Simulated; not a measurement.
# TaNbW: the effect of target pressure

The system is TaNbW.

```xyz
3
Lattice="0.0000 2.3371 6.8807 1.6158 0.0000 6.8807 1.6158 2.3371 0.0000" Properties=species:S:1:pos:R:3 pbc="T T T"
W     1.6158    2.3371    4.5741
Ta    1.6158    2.3371    9.2347
Nb    1.6158    2.3371   13.7142
```

The cell comes from a database or a generator and needn't be the stable form of this composition.

Alike in all runs:

```yaml
Program: an electronic-structure code
Task: relaxation of cell and atoms
Functional: PBEsol
Potentials_or_basis: built-in PAW
Cutoff: "420 eV (not typed: the program's choice for these potentials)"
k_mesh: 10 × 10 × 10
Occupations: fermi-dirac, width 0.05 eV
Spin: no spin polarisation
```

Each run relaxes the cell or the atoms first.

```tsv
target pressure	relaxed volume (Å³/atom)
0 GPa	16.86
2 GPa	16.71
5 GPa	16.51
10 GPa	16.19
20 GPa	?
30 GPa	15.15
```

Q: What does the run with target pressure 20 GPa give?

A: Relaxed volume 15.63 Å³/atom.

Worked out: In Murnaghan's law V^(-B') rises as a straight line in P. The other rows fit best with B' = 3.6, V0 = 16.86 Å³/atom and B0 = 230 GPa, which gives 15.63 Å³/atom at 20 GPa, against the run's 15.63.

Caveats: the plane-wave basis is chosen anew once the cell has moved, so the energies of steps on either side of that aren't comparable; the PAW data sets come from PBE, with cores solved anew for the run's functional, which leaves a small shift of forces and pressure.

Cost: 6 timed runs behind this (PBEsol cell relaxation; inputs of 3 atoms) took 22 to 30 s of wall time each (median 25 s), on 2 threads of AMD EPYC 9R45 (Zen 5). Launch command: `dft run input.yaml --threads 2 --pin off --max-ram 5632MiB --backend cpu --events-out ev --progress --plain --runs-dir out`. The hosts were shared, and the program was a development build.
